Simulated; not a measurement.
The system is AlInSb2.

```
CELL_PARAMETERS angstrom
4.50617 0.00000 0.00000
0.00000 4.50617 0.00000
0.00000 0.00000 6.34882
ATOMIC_POSITIONS crystal
Sb 0.50000 0.00000 0.76663
Sb 0.00000 0.50000 0.23337
In 0.50000 0.50000 0.50000
Al 0.00000 0.00000 0.00000
```

The cell comes from a database or a generator and needn't be the stable form of this composition.

```yaml
Program: an electronic-structure code
Task: single point
Functional: PBE
Potentials_or_basis: built-in PAW
Cutoff: "420 eV (not typed: the program's choice for these potentials)"
k_mesh: 6 × 6 × 4
Occupations: fermi-dirac, width 0.05 eV
Spin: no spin polarisation
```

On this cell: pressure 1.2 GPa; largest force 0.076 eV/Å; band gap on the k mesh 0.45 eV, direct.

The same run follows on a disturbed copy (atoms moved at random, drawn with an rms of 0.05 Å):

```
Sb In Al
1.0
     4.50617    0.00000    0.00000
     0.00000    4.50617    0.00000
     0.00000    0.00000    6.34882
Sb In Al
2 1 1
Direct
  0.48226 0.00382 0.77032
  0.99847 0.50191 0.23346
  0.50073 0.49354 0.50530
  0.99668 0.00746 0.99925
```

Problem. What changes?

Solution. The energy moves by +7.3 meV/atom; pressure 1.3 GPa; largest force 0.596 eV/Å; band gap on the k mesh 0.43 eV, direct.

Forces on the atoms (eV/Å):
```
Sb   0.513 -0.300 -0.034
Sb   0.035  0.152  0.051
In  -0.078  0.289 -0.219
Al  -0.471 -0.141  0.202
```

Stress tensor (GPa, compression positive):
```
 1.22  0.02 -0.68
 0.02  1.29 -0.25
-0.68 -0.25  1.35
```

Caveats: spin-orbit coupling is left out, which moves the levels of the heavy elements.

A k mesh can miss the band edges.

Timing: of two timed runs behind this (PBE single point; inputs of 4 atoms), the shorter needed 4.2 s of wall time and the longer 11 s, on 2 threads of Arm Neoverse V2. Launch command: `dft run input.yaml --threads 2 --pin off --max-ram 5120MiB --backend cpu --events-out ev --progress --plain --runs-dir out`. The hosts were shared, and the program was a development build.
